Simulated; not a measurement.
**GaAsH₂ (singlet): PBE, r2SCAN, PBE0, B3LYP, wB97M-V, B2PLYP, RPA-PBE over vertical spin and charge gaps, cc-pVTZ**

How well do these functionals follow the top wave-function level for GaAsH₂ (singlet) over vertical spin and charge gaps?

Computed with an electronic-structure code, Gaussian basis. Level: cc-pVTZ, all electrons in the functionals, frozen cores in the correlation of double hybrids and RPA.

The runs, in order: PBE, r2SCAN, PBE0, B3LYP, wB97M-V, B2PLYP, RPA-PBE, at charge 0, singlet; charge 0, triplet; charge 1, doublet.

7 further runs of the same task are left out: 4 for a known fault of the program, 3 set aside as unsound or not needed. Runs told in other sessions of the task aren't counted.

## 1. What is computed

The geometry is a PBE0/def2-TZVP stationary point (not a proven minimum). No spin-orbit coupling is included. The filled d shell of Ga, As may be among the frozen orbitals whatever the setting's name suggests.

4 atoms, charge 0, spin multiplicity 1.

Atoms are counted from 1 here; the program's logs count them from 0.

Bond lengths: Ga1–As2 2.220 Å, Ga1–H3 1.558 Å, As2–H4 1.545 Å. Angles: As2–Ga1–H3 178.1°, Ga1–As2–H4 78.5°.

No dispersion term is added; wB97M-V holds VV10 nonlocal correlation. B3LYP takes the VWN-RPA correlation.

The geometry shown and the zero of energy belong to the point charge 0, singlet. The yardstick, UCCSDT(Q), and other wave-function levels (R restricted, U unrestricted, valence and pair active spaces) come from earlier runs.

## 2. PBE, charge 0, singlet

in.yaml

```yaml
crystal:
  periodic: [false, false, false]
  atoms:
    - {symbol: Ga, position_ang: [0.000000, -0.003661, 1.136466]}
    - {symbol: As, position_ang: [0.000000, 0.024500, -1.083153]}
    - {symbol: H, position_ang: [0.000000, -0.074329, 2.693107]}
    - {symbol: H, position_ang: [0.000000, -1.493518, -0.794465]}
basis:
  gaussian: {orbitals: cc-pVTZ}
hamiltonian: {xc: {name: PBE}}
output: {orbitals: {seedname: orbitals}}
```

Run with:

```
$ dft run in.yaml --threads 1 --pin off --events-out ev --progress --plain --max-ram 4096MiB --backend cpu
```

Output:

```text
Functional definition: PBE
  name "PBE"
  cite "Perdew, Burke & Ernzerhof, Phys. Rev. Lett. 77, 3865 (1996) doi:10.1103/PhysRevLett.77.3865"
  parent pbe
  parameter kappa = 0.804
  parameter beta = 0.06672455060314922
  exchange = pbe_x(kappa = kappa, mu = beta*pi^2/3)
  correlation = pbe_c(beta = beta)
854 factors; their error is unknown
mean field evaluation 1: about -113233.6338 eV, gradient 3.4e1 eV
mean field evaluation 2: about -113216.8033 eV, gradient 7.4e1 eV
mean field evaluation 4: about -113236.2736 eV, gradient 5.7e0 eV
mean field evaluation 8: about -113236.3985 eV, gradient 1.6e-1 eV
mean field evaluation 16: about -113236.3848 eV, gradient 6.4e-5 eV
mean field -113236.38482602 eV, -4161.3603879780 hartree, gradient 6.4e-5 eV, S^2 0.000000; 0 other end points of the search recorded, 0 dependent functions left out
reference -113236.38486030 eV, -4161.3603892378 hartree; 33, 33 occupied and 81, 81 virtual orbitals, 854 factors
Total energy: -113236.38486030 eV, -4161.3603892378 hartree
```

Wall time 1.8 s (1 thread of AMD EPYC 7R13, shared host).

## 3. PBE, charge 0, triplet

Edit in.yaml of step 2 so:

```diff
@@ -9,2 +9,3 @@
   gaussian: {orbitals: cc-pVTZ}
+magnetization: {spin_polarized: true, initial_magnetization: 2}
 hamiltonian: {xc: {name: PBE}}
```

Run with:

```
$ dft run in.yaml --threads 2 --pin off --events-out ev --progress --plain --max-ram 24576MiB --backend cuda --devices 0, --max-vram 18GiB
```

Output:

```text
Functional definition: PBE
  name "PBE"
  cite "Perdew, Burke & Ernzerhof, Phys. Rev. Lett. 77, 3865 (1996) doi:10.1103/PhysRevLett.77.3865"
  parent pbe
  parameter kappa = 0.804
  parameter beta = 0.06672455060314922
  exchange = pbe_x(kappa = kappa, mu = beta*pi^2/3)
  correlation = pbe_c(beta = beta)
854 factors; their error is unknown
mean field evaluation 1: about -113232.3927 eV, gradient 2.1e1 eV
mean field evaluation 2: about -113232.1015 eV, gradient 2.2e1 eV
mean field evaluation 4: about -113233.9641 eV, gradient 1.5e0 eV
mean field evaluation 8: about -113233.9813 eV, gradient 5.5e-2 eV
mean field evaluation 16: about -113233.9673 eV, gradient 3.7e-5 eV
mean field evaluation 32: about -113233.9671 eV, gradient 9.6e-2 eV
mean field evaluation 64: about -113233.0728 eV, gradient 2.2e0 eV
mean field -113233.96726076 eV, -4161.2715440934 hartree, gradient 5.9e-6 eV, S^2 2.005581; 11 other end points of the search recorded, 0 dependent functions left out
reference -113233.96729686 eV, -4161.2715454199 hartree; 34, 32 occupied and 80, 82 virtual orbitals, 854 factors
Total energy: -113233.96729686 eV, -4161.2715454199 hartree
```

It took 14 s on 1 × H100 (card shared with other runs) with 2 threads of AMD EPYC 7R13, shared host; peak host memory 0.76 GiB.

From the report: ⟨S²⟩ of the determinant 2.006 (pure triplet: 2.00).

From charge 0, singlet: +233.3 kJ/mol.

## 4. PBE, charge 1, doublet

Edit in.yaml of step 3 so:

```diff
@@ -9,3 +9,4 @@
   gaussian: {orbitals: cc-pVTZ}
-magnetization: {spin_polarized: true, initial_magnetization: 2}
+total_charge: 1
+magnetization: {spin_polarized: true, initial_magnetization: 1}
 hamiltonian: {xc: {name: PBE}}
```

Launched as before.

Output:

```text
Functional definition: PBE
  name "PBE"
  cite "Perdew, Burke & Ernzerhof, Phys. Rev. Lett. 77, 3865 (1996) doi:10.1103/PhysRevLett.77.3865"
  parent pbe
  parameter kappa = 0.804
  parameter beta = 0.06672455060314922
  exchange = pbe_x(kappa = kappa, mu = beta*pi^2/3)
  correlation = pbe_c(beta = beta)
854 factors; their error is unknown
mean field evaluation 1: about -113226.0729 eV, gradient 2.2e1 eV
mean field evaluation 2: about -113223.2319 eV, gradient 3.1e1 eV
mean field evaluation 4: about -113228.4615 eV, gradient 2.0e0 eV
mean field evaluation 8: about -113228.4969 eV, gradient 3.4e-2 eV
mean field evaluation 16: about -113228.4828 eV, gradient 2.5e-5 eV
mean field -113228.48283273 eV, -4161.0699950807 hartree, gradient 2.5e-5 eV, S^2 0.752881; 0 other end points of the search recorded, 0 dependent functions left out
reference -113228.48287231 eV, -4161.0699965351 hartree; 33, 32 occupied and 81, 82 virtual orbitals, 854 factors
Total energy: -113228.48287231 eV, -4161.0699965351 hartree
```

Wall time 8 s (1 × H100 (card shared with other runs) with 2 threads of AMD EPYC 7R13, shared host); peak host memory 0.76 GiB.

From the report: ⟨S²⟩ of the determinant 0.753 (pure doublet: 0.75).

From charge 0, singlet: +762.4 kJ/mol.

## 5. r2SCAN, charge 0, singlet

Edit in.yaml of step 4 so:

```diff
@@ -9,5 +9,3 @@
   gaussian: {orbitals: cc-pVTZ}
-total_charge: 1
-magnetization: {spin_polarized: true, initial_magnetization: 1}
-hamiltonian: {xc: {name: PBE}}
-output: {orbitals: {seedname: orbitals}}
+hamiltonian: {xc: {name: r2SCAN}}
+output: {forces: true}
```

Run with:

```
$ dft run in.yaml --threads 1 --pin off --events-out ev --progress --plain --max-ram 4096MiB --backend cpu
```

Output, cut to the lines that bear on the results:

```text
Functional definition: r2SCAN
  name "r2SCAN"
  cite "Furness, Kaplan, Ning, Perdew & Sun, J. Phys. Chem. Lett. 11, 8208 (2020) doi:10.1021/acs.jpclett.0c02405"
  cite "Furness, Kaplan, Ning, Perdew & Sun, J. Phys. Chem. Lett. 11, 9248 (2020) doi:10.1021/acs.jpclett.0c03077"
  parent r2scan
[...]
854 factors; their error is unknown
[...]
mean field -113252.92076952 eV, -4161.9680726929 hartree, gradient 2.9e-5 eV, S^2 0.000000; 0 other end points of the search recorded, 0 dependent functions left out
[...]
reference -113252.92078003 eV, -4161.9680730792 hartree; 33, 33 occupied and 81, 81 virtual orbitals, 854 factors
Total energy: -113252.92078003 eV, -4161.9680730792 hartree
Atom 0 at     0.000000    -0.003661     1.136466 Å, force     0.000000    -0.022228     0.037703 eV/Å
Atom 1 at     0.000000     0.024500    -1.083153 Å, force     0.000000    -0.024831     0.069526 eV/Å
Atom 2 at     0.000000    -0.074329     2.693107 Å, force     0.000000     0.008828    -0.117445 eV/Å
Atom 3 at     0.000000    -1.493518    -0.794465 Å, force    -0.000000     0.038231     0.010217 eV/Å
Dipole moment:     0.000000    -0.012471     0.490411 e Å
```

Wall time 4.1 s (1 thread of AMD EPYC 7R13, shared host).

## 6. r2SCAN, charge 0, triplet

Edit in.yaml of step 5 so:

```diff
@@ -9,3 +9,3 @@
   gaussian: {orbitals: cc-pVTZ}
+magnetization: {spin_polarized: true, initial_magnetization: 2}
 hamiltonian: {xc: {name: r2SCAN}}
-output: {forces: true}
```

Run with:

```
$ dft run in.yaml --threads 2 --pin off --events-out ev --progress --plain --max-ram 24576MiB --backend cuda --devices 0, --max-vram 18GiB
```

Output, cut to the lines that bear on the results:

```text
Functional definition: r2SCAN
  name "r2SCAN"
  cite "Furness, Kaplan, Ning, Perdew & Sun, J. Phys. Chem. Lett. 11, 8208 (2020) doi:10.1021/acs.jpclett.0c02405"
  cite "Furness, Kaplan, Ning, Perdew & Sun, J. Phys. Chem. Lett. 11, 9248 (2020) doi:10.1021/acs.jpclett.0c03077"
  parent r2scan
[...]
854 factors; their error is unknown
[...]
mean field -113250.64167402 eV, -4161.8843174781 hartree, gradient 5.5e-6 eV, S^2 2.013224; 5 other end points of the search recorded, 0 dependent functions left out
reference -113250.64168881 eV, -4161.8843180219 hartree; 34, 32 occupied and 80, 82 virtual orbitals, 854 factors
Total energy: -113250.64168881 eV, -4161.8843180219 hartree
```

It took 13 s on 1 × H100 (card shared with other runs) with 2 threads of AMD EPYC 7R13, shared host; peak host memory 0.8 GiB.

From the report: ⟨S²⟩ of the determinant 2.013 (pure triplet: 2.00).

From charge 0, singlet: +219.9 kJ/mol.

## 7. r2SCAN, charge 1, doublet

Edit in.yaml of step 6 so:

```diff
@@ -9,3 +9,4 @@
   gaussian: {orbitals: cc-pVTZ}
-magnetization: {spin_polarized: true, initial_magnetization: 2}
+total_charge: 1
+magnetization: {spin_polarized: true, initial_magnetization: 1}
 hamiltonian: {xc: {name: r2SCAN}}
```

Same command.

Output:

```text
Functional definition: r2SCAN
  name "r2SCAN"
  cite "Furness, Kaplan, Ning, Perdew & Sun, J. Phys. Chem. Lett. 11, 8208 (2020) doi:10.1021/acs.jpclett.0c02405"
  cite "Furness, Kaplan, Ning, Perdew & Sun, J. Phys. Chem. Lett. 11, 9248 (2020) doi:10.1021/acs.jpclett.0c03077"
  parent r2scan
  parameter k0 = 0.174
  parameter k1 = 0.065
  parameter a1 = 4.9479
  exchange = r2scan_x(k0 = k0, k1 = k1, a1 = a1)
  correlation = r2scan_c
854 factors; their error is unknown
mean field evaluation 1: about -113243.2234 eV, gradient 1.8e1 eV
mean field evaluation 2: about -113241.9429 eV, gradient 2.5e1 eV
mean field evaluation 4: about -113245.0389 eV, gradient 1.3e0 eV
mean field evaluation 8: about -113245.0488 eV, gradient 2.5e-2 eV
mean field evaluation 16: about -113245.0345 eV, gradient 3.7e-5 eV
mean field -113245.03454116 eV, -4161.6782591462 hartree, gradient 3.7e-5 eV, S^2 0.755602; 0 other end points of the search recorded, 0 dependent functions left out
reference -113245.03455684 eV, -4161.6782597226 hartree; 33, 32 occupied and 81, 82 virtual orbitals, 854 factors
Total energy: -113245.03455684 eV, -4161.6782597226 hartree
```

Wall time 6 s (1 × H100 (card shared with other runs) with 2 threads of AMD EPYC 7R13, shared host); peak host memory 0.79 GiB.

From the report: ⟨S²⟩ of the determinant 0.756 (pure doublet: 0.75).

From charge 0, singlet: +760.9 kJ/mol.

## 8. PBE0, charge 0, singlet

Edit in.yaml of step 7 so:

```diff
@@ -9,4 +9,3 @@
   gaussian: {orbitals: cc-pVTZ}
-total_charge: 1
-magnetization: {spin_polarized: true, initial_magnetization: 1}
-hamiltonian: {xc: {name: r2SCAN}}
+hamiltonian: {xc: {name: PBE0}}
+output: {forces: true, orbitals: {seedname: orbitals}}
```

Run with:

```
$ dft run in.yaml --threads 1 --pin off --events-out ev --progress --plain --max-ram 4096MiB --backend cpu
```

Output, cut to the lines that bear on the results:

```text
Functional definition: PBE0
  name "PBE0"
  cite "Adamo & Barone, J. Chem. Phys. 110, 6158 (1999) doi:10.1063/1.478522"
  cite "Perdew, Burke & Ernzerhof, Phys. Rev. Lett. 77, 3865 (1996) doi:10.1103/PhysRevLett.77.3865"
  parent pbe
[...]
944 factors; their error is unknown
[...]
mean field -113239.18267389 eV, -4161.4632069905 hartree, gradient 1.9e-5 eV, S^2 0.000000; 0 other end points of the search recorded, 0 dependent functions left out
[...]
reference -113239.18269964 eV, -4161.4632079368 hartree; 33, 33 occupied and 81, 81 virtual orbitals, 944 factors
Total energy: -113239.18269964 eV, -4161.4632079368 hartree
Atom 0 at     0.000000    -0.003661     1.136466 Å, force     0.000000    -0.004307     0.057921 eV/Å
Atom 1 at     0.000000     0.024500    -1.083153 Å, force    -0.000000     0.002339    -0.040248 eV/Å
Atom 2 at     0.000000    -0.074329     2.693107 Å, force    -0.000000     0.001889    -0.019450 eV/Å
Atom 3 at     0.000000    -1.493518    -0.794465 Å, force     0.000000     0.000079     0.001776 eV/Å
Dipole moment:     0.000000    -0.008118     0.516679 e Å
```

Run time: 3.3 s. Hardware: 1 thread of AMD EPYC 7R13, shared host; peak memory 0.25 GiB.

## 9. PBE0, charge 0, triplet

Edit in.yaml of step 8 so:

```diff
@@ -9,3 +9,4 @@
   gaussian: {orbitals: cc-pVTZ}
+magnetization: {spin_polarized: true, initial_magnetization: 2}
 hamiltonian: {xc: {name: PBE0}}
-output: {forces: true, orbitals: {seedname: orbitals}}
+output: {orbitals: {seedname: orbitals}}
```

Run with:

```
$ dft run in.yaml --threads 2 --pin off --events-out ev --progress --plain --max-ram 24576MiB --backend cuda --devices 0, --max-vram 18GiB
```

Output, cut to the lines that bear on the results:

```text
Functional definition: PBE0
  name "PBE0"
  cite "Adamo & Barone, J. Chem. Phys. 110, 6158 (1999) doi:10.1063/1.478522"
  cite "Perdew, Burke & Ernzerhof, Phys. Rev. Lett. 77, 3865 (1996) doi:10.1103/PhysRevLett.77.3865"
  parent pbe
[...]
723 factors; integrals over basis functions are off by at most 1.7e-3 eV
[...]
mean field -113236.86969327 eV, -4161.3782065208 hartree, gradient 4.2e-6 eV, S^2 2.008795; 3 other end points of the search recorded, 0 dependent functions left out
reference -113236.86972048 eV, -4161.3782075208 hartree; 34, 32 occupied and 80, 82 virtual orbitals, 723 factors
Total energy: -113236.86972048 eV, -4161.3782075208 hartree
```

Wall time 7.5 s (1 × H100 (card shared with other runs) with 2 threads of AMD EPYC 7R13, shared host); peak host memory 0.77 GiB.

From the report: ⟨S²⟩ of the determinant 2.009 (pure triplet: 2.00).

From charge 0, singlet: +223.2 kJ/mol.

## 10. PBE0, charge 1, doublet

Edit in.yaml of step 9 so:

```diff
@@ -9,3 +9,4 @@
   gaussian: {orbitals: cc-pVTZ}
-magnetization: {spin_polarized: true, initial_magnetization: 2}
+total_charge: 1
+magnetization: {spin_polarized: true, initial_magnetization: 1}
 hamiltonian: {xc: {name: PBE0}}
```

Same command.

Output:

```text
Functional definition: PBE0
  name "PBE0"
  cite "Adamo & Barone, J. Chem. Phys. 110, 6158 (1999) doi:10.1063/1.478522"
  cite "Perdew, Burke & Ernzerhof, Phys. Rev. Lett. 77, 3865 (1996) doi:10.1103/PhysRevLett.77.3865"
  parent pbe
  parameter a = 0.25
  parameter kappa = 0.804
  parameter beta = 0.06672455060314922
  exchange = (1 - a)*pbe_x(kappa = kappa, mu = beta*pi^2/3) + a*exact_x
  correlation = pbe_c(beta = beta)
723 factors; integrals over basis functions are off by at most 1.7e-3 eV
mean field evaluation 1: about -113230.0719 eV, gradient 1.5e1 eV
mean field evaluation 2: about -113230.1419 eV, gradient 1.6e1 eV
mean field evaluation 4: about -113231.3400 eV, gradient 4.9e-1 eV
mean field evaluation 8: about -113231.3668 eV, gradient 4.8e-2 eV
mean field evaluation 16: about -113231.3668 eV, gradient 6.6e-5 eV
mean field -113231.36683870 eV, -4161.1759803452 hartree, gradient 6.6e-5 eV, S^2 0.753962; 0 other end points of the search recorded, 0 dependent functions left out
reference -113231.36686850 eV, -4161.1759814403 hartree; 33, 32 occupied and 81, 82 virtual orbitals, 723 factors
Total energy: -113231.36686850 eV, -4161.1759814403 hartree
```

It took 9 s on 1 × H100 (card shared with other runs) with 2 threads of AMD EPYC 7R13, shared host; peak host memory 0.77 GiB.

From the report: ⟨S²⟩ of the determinant 0.754 (pure doublet: 0.75).

From charge 0, singlet: +754.1 kJ/mol.

## 11. B3LYP, charge 0, singlet

Edit in.yaml of step 10 so:

```diff
@@ -9,5 +9,2 @@
   gaussian: {orbitals: cc-pVTZ}
-total_charge: 1
-magnetization: {spin_polarized: true, initial_magnetization: 1}
-hamiltonian: {xc: {name: PBE0}}
-output: {orbitals: {seedname: orbitals}}
+hamiltonian: {xc: {name: B3LYP}}
```

Run with:

```
$ dft run in.yaml --threads 1 --pin off --events-out ev --progress --plain --max-ram 4096MiB --backend cpu
```

Output, cut to the lines that bear on the results:

```text
Functional definition: B3LYP
  name "B3LYP"
  cite "Stephens, Devlin, Chabalowski & Frisch, J. Phys. Chem. 98, 11623 (1994) doi:10.1021/j100096a001"
  cite "Becke, Phys. Rev. A 38, 3098 (1988) doi:10.1103/PhysRevA.38.3098"
  cite "Lee, Yang & Parr, Phys. Rev. B 37, 785 (1988) doi:10.1103/PhysRevB.37.785"
  cite "Vosko, Wilk & Nusair, Can. J. Phys. 58, 1200 (1980) doi:10.1139/p80-159"
[...]
920 factors; their error is unknown
[...]
mean field -113256.13310413 eV, -4162.0861238125 hartree, gradient 5.1e-5 eV, S^2 0.000000; 0 other end points of the search recorded, 0 dependent functions left out
reference -113256.13331503 eV, -4162.0861315629 hartree; 33, 33 occupied and 81, 81 virtual orbitals, 920 factors
Total energy: -113256.13331503 eV, -4162.0861315629 hartree
```

Wall time 2.5 s (1 thread of AMD EPYC 7R13, shared host); peak memory 0.26 GiB.

## 12. B3LYP, charge 0, triplet

Edit in.yaml of step 11 so:

```diff
@@ -9,2 +9,3 @@
   gaussian: {orbitals: cc-pVTZ}
+magnetization: {spin_polarized: true, initial_magnetization: 2}
 hamiltonian: {xc: {name: B3LYP}}
```

Run with:

```
$ dft run in.yaml --threads 2 --pin off --events-out ev --progress --plain --max-ram 24576MiB --backend cuda --devices 0, --max-vram 18GiB
```

Output, cut to the lines that bear on the results:

```text
Functional definition: B3LYP
  name "B3LYP"
  cite "Stephens, Devlin, Chabalowski & Frisch, J. Phys. Chem. 98, 11623 (1994) doi:10.1021/j100096a001"
  cite "Becke, Phys. Rev. A 38, 3098 (1988) doi:10.1103/PhysRevA.38.3098"
  cite "Lee, Yang & Parr, Phys. Rev. B 37, 785 (1988) doi:10.1103/PhysRevB.37.785"
  cite "Vosko, Wilk & Nusair, Can. J. Phys. 58, 1200 (1980) doi:10.1139/p80-159"
[...]
723 factors; integrals over basis functions are off by at most 1.7e-3 eV
[...]
mean field -113253.69554901 eV, -4161.9965453141 hartree, gradient 6.7e-6 eV, S^2 2.005464; 6 other end points of the search recorded, 0 dependent functions left out
reference -113253.69575365 eV, -4161.9965528346 hartree; 34, 32 occupied and 80, 82 virtual orbitals, 723 factors
Total energy: -113253.69575365 eV, -4161.9965528346 hartree
```

It took 7 s on 1 × H100 (card shared with other runs) with 2 threads of AMD EPYC 7R13, shared host; peak host memory 0.77 GiB.

From the report: ⟨S²⟩ of the determinant 2.005 (pure triplet: 2.00).

From charge 0, singlet: +235.2 kJ/mol.

## 13. B3LYP, charge 1, doublet

Edit in.yaml of step 12 so:

```diff
@@ -9,3 +9,4 @@
   gaussian: {orbitals: cc-pVTZ}
-magnetization: {spin_polarized: true, initial_magnetization: 2}
+total_charge: 1
+magnetization: {spin_polarized: true, initial_magnetization: 1}
 hamiltonian: {xc: {name: B3LYP}}
```

Launched as before.

Output, cut to the lines that bear on the results:

```text
Functional definition: B3LYP
  name "B3LYP"
  cite "Stephens, Devlin, Chabalowski & Frisch, J. Phys. Chem. 98, 11623 (1994) doi:10.1021/j100096a001"
  cite "Becke, Phys. Rev. A 38, 3098 (1988) doi:10.1103/PhysRevA.38.3098"
  cite "Lee, Yang & Parr, Phys. Rev. B 37, 785 (1988) doi:10.1103/PhysRevB.37.785"
  cite "Vosko, Wilk & Nusair, Can. J. Phys. 58, 1200 (1980) doi:10.1139/p80-159"
[...]
723 factors; integrals over basis functions are off by at most 1.7e-3 eV
[...]
mean field -113248.23093668 eV, -4161.7957245149 hartree, gradient 3.6e-5 eV, S^2 0.752588; 0 other end points of the search recorded, 0 dependent functions left out
reference -113248.23115607 eV, -4161.7957325775 hartree; 33, 32 occupied and 81, 82 virtual orbitals, 723 factors
Total energy: -113248.23115607 eV, -4161.7957325775 hartree
```

Wall time 11 s (1 × H100 (card shared with other runs) with 2 threads of AMD EPYC 7R13, shared host); peak host memory 0.77 GiB.

From the report: ⟨S²⟩ of the determinant 0.753 (pure doublet: 0.75).

From charge 0, singlet: +762.4 kJ/mol.

## 14. wB97M-V, charge 0, singlet

Edit in.yaml of step 13 so:

```diff
@@ -9,4 +9,3 @@
   gaussian: {orbitals: cc-pVTZ}
-total_charge: 1
-magnetization: {spin_polarized: true, initial_magnetization: 1}
-hamiltonian: {xc: {name: B3LYP}}
+hamiltonian: {xc: {name: wB97M-V}}
+output: {forces: true, orbitals: {seedname: orbitals}}
```

Run with:

```
$ dft run in.yaml --threads 1 --pin off --events-out ev --progress --plain --max-ram 4096MiB --backend cpu
```

Output, cut to the lines that bear on the results:

```text
Functional definition: wB97M-V
  name "wB97M-V"
  cite "Mardirossian & Head-Gordon, J. Chem. Phys. 144, 214110 (2016) doi:10.1063/1.4952647"
  cite "Becke, J. Chem. Phys. 107, 8554 (1997) doi:10.1063/1.475007"
  cite "Vydrov & Van Voorhis, J. Chem. Phys. 133, 244103 (2010) doi:10.1063/1.3521275"
  # Of w^i u^j: cxij and so on, Table III.
[...]
  gx(w, u) = 1 - cx + cx01*u + cx10*w
  gss(w, u) = css00 + css04*u^4 + css10*w + css20*w^2 + css43*w^4*u^3
  gos(w, u) = cos00 + cos10*w + (cos20 + cos21*u)*w^2 + (cos60 + cos61*u)*w^6
[...]
      + integral(e_c_pw_mod_opposite_spin*gos(b97_w_opposite, b97_u_opposite)) + vv10(b, c)
892 factors; their error is unknown
182 factors; integrals over basis functions are off by at most 2.3e-5 eV
[...]
mean field -113247.04433469 eV, -4161.7521176962 hartree, gradient 4.0e-5 eV, S^2 0.000000; 0 other end points of the search recorded, 0 dependent functions left out
[...]
reference -113247.04437589 eV, -4161.7521192103 hartree; 33, 33 occupied and 81, 81 virtual orbitals, 892 factors
Total energy: -113247.04437589 eV, -4161.7521192103 hartree
Atom 0 at     0.000000    -0.003661     1.136466 Å, force    -0.000000     0.013598     0.039322 eV/Å
Atom 1 at     0.000000     0.024500    -1.083153 Å, force     0.000000    -0.092684     0.141428 eV/Å
Atom 2 at     0.000000    -0.074329     2.693107 Å, force     0.000000    -0.004434    -0.166089 eV/Å
Atom 3 at     0.000000    -1.493518    -0.794465 Å, force    -0.000000     0.083519    -0.014661 eV/Å
Dipole moment:     0.000000     0.000921     0.545866 e Å
```

Run time: 11 s. Hardware: 1 thread of AMD EPYC 7R13, shared host; peak memory 0.33 GiB.

[end of part 1 of 2]
